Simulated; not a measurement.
# TaTi3 (Pm-3m): a series of runs

The runs below take TaTi3 through phonons, elastic constants, with PBEsol.

All numbers are computed with an electronic-structure code; they aren't measurements. Logs are shortened: lines on timing, memory, paths and dates and some standing lists are left out, and cuts for length are marked.

### Step 1. The crystal as given

Symmetry: Pm-3m, No. 221, cubic system. Conventional cell: a = 4.133 Å, b = 4.133 Å, c = 4.133 Å, α = 90.00°, β = 90.00°, γ = 90.00°. Around Ta (site symmetry m-3m) lie 12 Ti at 2.92 Å. Ti (site symmetry 4/mmm) has 4 Ta at 2.92 Å and 8 Ti at 2.92 Å as nearest neighbours.

The cell comes from a database or a generator and needn't be the stable form of this composition.

### Step 2. Phonons, PBEsol

Input file input.yaml:

```yaml
crystal:
  lattice:
    - [4.133054, 0.0, 0.0]
    - [0.0, 4.133054, 0.0]
    - [0.0, 0.0, 4.133054]
  atoms:
    - { symbol: Ta, position: [0.0, 0.0, 0.0] }
    - { symbol: Ti, position: [0.5, 0.5, 0.0] }
    - { symbol: Ti, position: [0.5, 0.0, 0.5] }
    - { symbol: Ti, position: [0.0, 0.5, 0.5] }
hamiltonian:
  xc: pbesol
  pseudopotentials: { kind: paw }
kpoints:
  mp_grid: { grid: [6, 6, 6] }
scf:
  occupations: { method: fermi_dirac, width: 0.05 }
phonons:
  method: dfpt
```

Potentials or basis: built-in PAW.

The run is started by

```sh
dft run input.yaml --threads 2 --pin off --max-ram 5632MiB --backend cpu --events-out ev --progress --plain --runs-dir out
```

What it wrote:

```text
Warning: RAYON_NUM_THREADS=2 ignored (pool sized by the plan → 2); use --threads N
zone centre: on kpoints.mp_grid the ground state, and the responses unless they are solved on pairs of k-points, stand on 64 of the mesh's 216 k-points, reduced under 8 symmetry operations, with k and −k counted as one. Each operation leaves every solved displacement unchanged or reverses it
Engine: dft, x86_64-unknown-linux-gnu
Pseudopotentials: kind: paw
Pseudopotential: Ta, paw, valence charge 13, recommended cutoff 420 eV (normal), Ta.paw
Pseudopotential: Ti, paw, valence charge 12, recommended cutoff 420 eV (normal), Ti.paw
Functional definition: PBEsol
  exchange = pbesol_x
  correlation = pbesol_c
Crystal: 4 atoms, lattice volume = 70.601 Å³
Basis set: ecut = 420 eV, 1357 PW (Γ), exchange–correlation on 60×60×60 points (8 copies of the dense FFT grid, shifted against one another)
Bands: 30, of which v1, the nominal top of the filled ones, is band 25 counted from 1 (24 counted from 0)
Symmetry: 48 space group operations
k-points: 64 of 216 (irreducible under 8 space group operations)
Non-local potential: Ta, projectors of the file, l = 0: 3, l = 1: 2, l = 2: 2, l = 3: 1
Non-local potential: Ti, projectors of the file, l = 0: 3, l = 1: 2, l = 2: 3, l = 3: 1
PAW form: soft (Blöchl's): semilocal exchange-correlation on the pseudo side does not see the compensation charge
PAW frozen core: Ta, regenerated for the run's functional, and the local potential with it (the file was generated under x = pbe(κ = 0.804, μ = 0.2195149727645171), c = pbe(β = 0.06672455060314922))
PAW frozen core: Ti, regenerated for the run's functional, and the local potential with it (the file was generated under x = pbe(κ = 0.804, μ = 0.2195149727645171), c = pbe(β = 0.06672455060314922))
PAW one-centre angular grid: Ta, 590 points (default); XC on 64 Gauss nodes
PAW one-centre angular grid: Ti, 590 points (default); XC on 64 Gauss nodes
Initial density: superposition of atomic densities (neutral atoms: chi_scale 0, normalization atom), corrected by the library's trained network
Initial wavefunctions: pseudopotential atomic-orbital guess
Functional: x = pbesol(κ = 0.804, μ = 0.12345679012345678), c = pbesol(β = 0.046)
SCF iter   1: F=—  HF=-17227.805711 eV  |F-HF|=—  |Δ(HF+E_count)|=         —  Δρ=1.02e-2  dr2=8.93e-2  ethr=1.77e-3  ⟨swp⟩=4.2  Hψ=7354  notcnv=0
preconditioner: auto → Kerker (q_TF=auto, 2.567 Å⁻¹)  [metal: Δε(μ)=0.049 eV  Ē_g=2.795 eV  σ=0.050 eV  W_gap=0.24  n_scr=18 (ndim 8)  ℏωp=18.2 eV  f_vac=0.000  D(μ)=5.23/eV (n_scr^D=56)]
SCF iter   2: F=—  HF=-17227.792471 eV  |F-HF|=—  |Δ(HF+E_count)|=   1.32e-2  Δρ=3.32e-3  dr2=7.00e-3  ethr=1.82e-4  ⟨swp⟩=2.2  Hψ=2997  notcnv=0
SCF iter   3: F=—  HF=-17227.791358 eV  |F-HF|=—  |Δ(HF+E_count)|=   1.11e-3  Δρ=7.68e-4  dr2=2.57e-4  ethr=1.43e-5  ⟨swp⟩=2.0  Hψ=2414  notcnv=0
SCF iter   4: F=—  HF=-17227.791363 eV  |F-HF|=—  |Δ(HF+E_count)|=   4.95e-6  Δρ=1.02e-4  dr2=8.15e-6  ethr=5.25e-7  ⟨swp⟩=2.0  Hψ=2439  notcnv=0
SCF iter   5: F=—  HF=-17227.791358 eV  |F-HF|=—  |Δ(HF+E_count)|=   5.21e-6  Δρ=1.73e-5  dr2=1.64e-7  ethr=1.66e-8  ⟨swp⟩=2.0  Hψ=2335  notcnv=0
SCF iter   6: F=—  HF=-17227.791359 eV  |F-HF|=—  |Δ(HF+E_count)|=   1.99e-6  Δρ=3.48e-6  dr2=8.83e-9  ethr=3.34e-10  ⟨swp⟩=2.0  Hψ=2341  notcnv=0
SCF iter   7: F=—  HF=-17227.791359 eV  |F-HF|=—  |Δ(HF+E_count)|=   1.96e-9  Δρ=8.21e-7  dr2=4.94e-10  ethr=1.80e-11  ⟨swp⟩=2.1  Hψ=2504  notcnv=0
SCF iter   8: F=-17227.791359 eV  HF=-17227.791359 eV  |F-HF|=7.28e-12  |Δ(HF+E_count)|=  2.91e-11  Δρ=1.16e-7  dr2=8.88e-12  ethr=1.00e-12  ⟨swp⟩=5.1  Hψ=9304  notcnv=0
the search or the solves at the SCF's close seem to have found levels that the self-consistency loop had missed (the run counts 5). By its estimate they hold 3.81e-8 electrons. The energies and the density leave them out; if the run goes on with those levels, later outputs use occupations computed again with them
SCF 1 converged in 8 iterations: F = -17227.791359 eV  dr2 = 8.88e-12
DFPT response loops at Γ: preconditioner auto → Kerker (q_TF=auto, 2.567 Å⁻¹) (partly filled bands, converged f_vac=0.000); β = 1.00, the filter's whole step (`scf.mixing.beta` (0.50) is not read by the response loops under this deck's `scf.mixing.preconditioner`; to damp them name `kerker` or `kerker_dos`, under which they read `scf.mixing.beta`, and type it under 1.00, their step now; both keys bind the ground state too); Broyden in place of MSR1
SCF converged after 8 iterations
Free energy (F): -17227.791359 eV
Harris-Foulkes:  -17227.791359 eV  (|F-HF|=7.28e-12)
Internal energy: -17227.743821 eV  (E = F + TS)
E sigma→0 (E₀):  -17227.767590 eV
Entropy (-TS):   -0.047539 eV (-11.885 meV/atom)
Fermi energy:    14.503541 eV
--- Per-component energies (eV) ---
  E_band       = -586.905335
  E_kinetic    = 1180.757061
  E_local      = -3002.936324  (includes V_loc(G=0)·N_el)
  E_nonlocal   = 44.603138
  E_hartree    = 1191.405377
  E_xc         = -506.086615
  E_vxc        = -567.041133  (∫ρ·V_xc dr)
  E_paw        = -11339.049880  (= ΣΔE_a)
  E_vpaw       = -625.099310  (= ΣTr[D̂ρ^β])
  E_aug_tail   = 0.000466  (compensation charges beyond the density's cutoff)
  E_ewald      = -4797.068843
  E_core_change = 0.631799  (= ΣΔE_core)
  E_smearing   = -0.047539  (= −TS)
  E_closure    = 0.000000  (closes the sum)
  Σ components = -17227.791359   (vs F -17227.791359, Δ=0.00e0)
--- Band table (eV; the first three rows and the last of 64) ---
  k-point 0: bands = ["-52.8881", "-41.9599", "-41.8431", "-41.8431", "-19.4831", "-19.4831", "-19.4831", "-18.4208", "-18.4208", "-18.4208", "-18.2200", "-18.2200", "-18.2200", "-18.0318", "-18.0318", "-18.0318", "7.7962", "11.2257", "11.2257", "11.7915", "12.3311", "12.3311", "12.3311", "15.2651", "15.2651", "15.2651", "17.0486", "17.0486", "17.3317", "17.3317"]
  k-point 1: bands = ["-52.8880", "-41.9531", "-41.8500", "-41.8430", "-19.4728", "-19.4728", "-19.4687", "-18.4152", "-18.4152", "-18.4089", "-18.2244", "-18.2244", "-18.2227", "-18.0704", "-18.0457", "-18.0457", "8.1118", "11.3646", "11.4387", "11.9526", "12.4798", "12.5077", "12.5077", "15.0155", "15.4122", "15.4122", "16.3211", "16.3211", "16.5636", "16.8280"]
  k-point 2: bands = ["-52.8879", "-41.9356", "-41.8678", "-41.8428", "-19.4515", "-19.4515", "-19.4387", "-18.4068", "-18.4068", "-18.3676", "-18.2280", "-18.2261", "-18.2261", "-18.1660", "-18.0785", "-18.0785", "8.9743", "11.2848", "11.9487", "12.5100", "12.8990", "13.0226", "13.0226", "14.4024", "15.0291", "15.0291", "15.5527", "15.8470", "15.8470", "16.2070"]
  k-point 63: bands = ["-52.8872", "-41.8814", "-41.8814", "-41.8814", "-19.5370", "-19.5370", "-19.5370", "-18.6244", "-18.3262", "-18.3262", "-18.3262", "-18.0746", "-18.0746", "-18.0746", "-18.0607", "-18.0607", "11.1697", "11.3814", "11.3814", "11.3814", "14.9869", "14.9869", "15.0172", "15.1450", "15.1450", "15.1450", "15.1657", "15.1657", "15.1657", "15.1823"]
--- Phonons (Γ-DFPT): 3 representative perturbations + reference, on 64 of 216 k-points (Σ response iterations 9) ---
  k mesh reduced under 8 symmetry operations, with k and −k counted as one. Each operation leaves every solved displacement unchanged or reverses it
  ASR residual: 5.716e-4 → 0.000e0 eV/Å²; symmetrization residual: 2.384e-6 eV/Å²
  ASR residual per site (eV/Å²): 3.04e-4 5.72e-4 5.72e-4 5.72e-4
  Γ frequencies (cm⁻¹): 0.00 0.00 0.00 131.37 131.37 131.37 169.92 169.92 169.92 233.94 233.94 233.94
  non-analytic LO–TO correction: not included (Born effective charges unavailable; polar crystals: no LO–TO splitting at Γ)
```

Wall time 14 s (2 threads of Intel Xeon 6975P-C (Granite Rapids), shared host); peak memory 0.82 GiB.

What came out:

* Free energy: -17227.7914 eV
* Band gap on the k mesh: none (metal or under the smearing width)
* Highest phonon frequency at Γ: 234 cm⁻¹

Levels at points of the mesh, in eV from the Fermi level:
```tsv
k point	band 21	band 22	band 23	band 24	band 25	band 26	band 27	band 28	band 29	band 30
(0.00, 0.00, 0.00)	-2.17	-2.17	-2.17	0.76	0.76	0.76	2.55	2.55	2.83	2.83
(0.00, 0.00, -0.50)	-1.16	-0.83	-0.83	-0.64	-0.39	-0.39	1.02	1.05	1.91	1.91
(0.00, -0.50, 0.00)	-1.16	-0.83	-0.83	-0.64	-0.39	-0.39	1.02	1.05	1.91	1.91
(0.00, -0.50, -0.50)	-0.79	-0.79	-0.57	-0.42	-0.31	-0.24	-0.11	-0.11	1.57	1.59
(-0.50, 0.00, 0.00)	-1.16	-0.83	-0.83	-0.64	-0.39	-0.39	1.02	1.05	1.91	1.91
(-0.50, 0.00, -0.50)	-0.79	-0.79	-0.57	-0.42	-0.31	-0.24	-0.11	-0.11	1.57	1.59
(-0.50, -0.50, 0.00)	-0.79	-0.79	-0.57	-0.42	-0.31	-0.24	-0.11	-0.11	1.57	1.59
(-0.50, -0.50, -0.50)	0.48	0.48	0.51	0.64	0.64	0.64	0.66	0.66	0.66	0.68
```

Phonon frequencies in cm⁻¹ (negative: imaginary):
```tsv
q point	frequencies
(0.000, 0.000, 0.000)	0 0 0 131 131 131 170 170 170 234 234 234
```

Caveat: the PAW data sets come from PBE, with cores solved anew for the run's functional, which leaves a small shift of forces and pressure. Spin-orbit coupling is left out, which matters for the levels of Ta.

### Step 3. Elastic constants, PBEsol

input.yaml: that of step 2 with these lines changed.

```diff
@@ -17,3 +17,7 @@
   occupations: { method: fermi_dirac, width: 0.05 }
-phonons:
-  method: dfpt
+output:
+  forces: true
+  stress: true
+elastic:
+  mode: clamped_ion
+  stencil: two_point
```

Potentials or basis: built-in PAW.

The run is started by

```sh
dft run input.yaml --threads 2 --pin off --max-ram 5632MiB --backend cpu --events-out ev --progress --plain --runs-dir out
```

Wall time 7.4 s (2 threads of Intel Xeon 6975P-C (Granite Rapids), shared host); peak memory 0.45 GiB.

Results (log left out):

| Property | Result |
| --- | --- |
| Free energy | -17227.7914 eV |
| Pressure | -5.3 GPa |
| Band gap on the k mesh | none (metal or under the smearing width) |
| Clamped-ion elastic constants C11, C12, C44 | 125, 115, 72 GPa |
| Voigt bulk modulus | 118 GPa |

Levels at points of the mesh, in eV from the Fermi level:
```
              k point  band 21  band 22  band 23  band 24  band 25  band 26  band 27  band 28
   (0.00, 0.00, 0.00)    -2.17    -2.17    -2.17     0.76     0.76     0.76     2.55     2.55
  (0.00, 0.00, -0.50)    -1.16    -0.83    -0.83    -0.64    -0.39    -0.39     1.02     1.05
 (0.00, -0.50, -0.50)    -0.79    -0.79    -0.57    -0.42    -0.31    -0.24    -0.11    -0.11
(-0.50, -0.50, -0.50)     0.48     0.48     0.51     0.64     0.64     0.64     0.66     0.66
```

Elastic tensor in Voigt notation (GPa, ions clamped, in the Cartesian axes of the cell as first typed):
```
125 115 115   0   0   0
115 125 115   0   0   0
115 115 125   0   0   0
  0   0   0  72   0   0
  0   0   0   0  72   0
  0   0   0   0   0  72
```

Caveat: the cell is more than 3 GPa from zero pressure, which shifts response properties; elastic constants of metals need much finer meshes, so these are rough; the PAW data sets come from PBE, with cores solved anew for the run's functional, which leaves a small shift of forces and pressure. Spin-orbit coupling is left out, which matters for the levels of Ta.
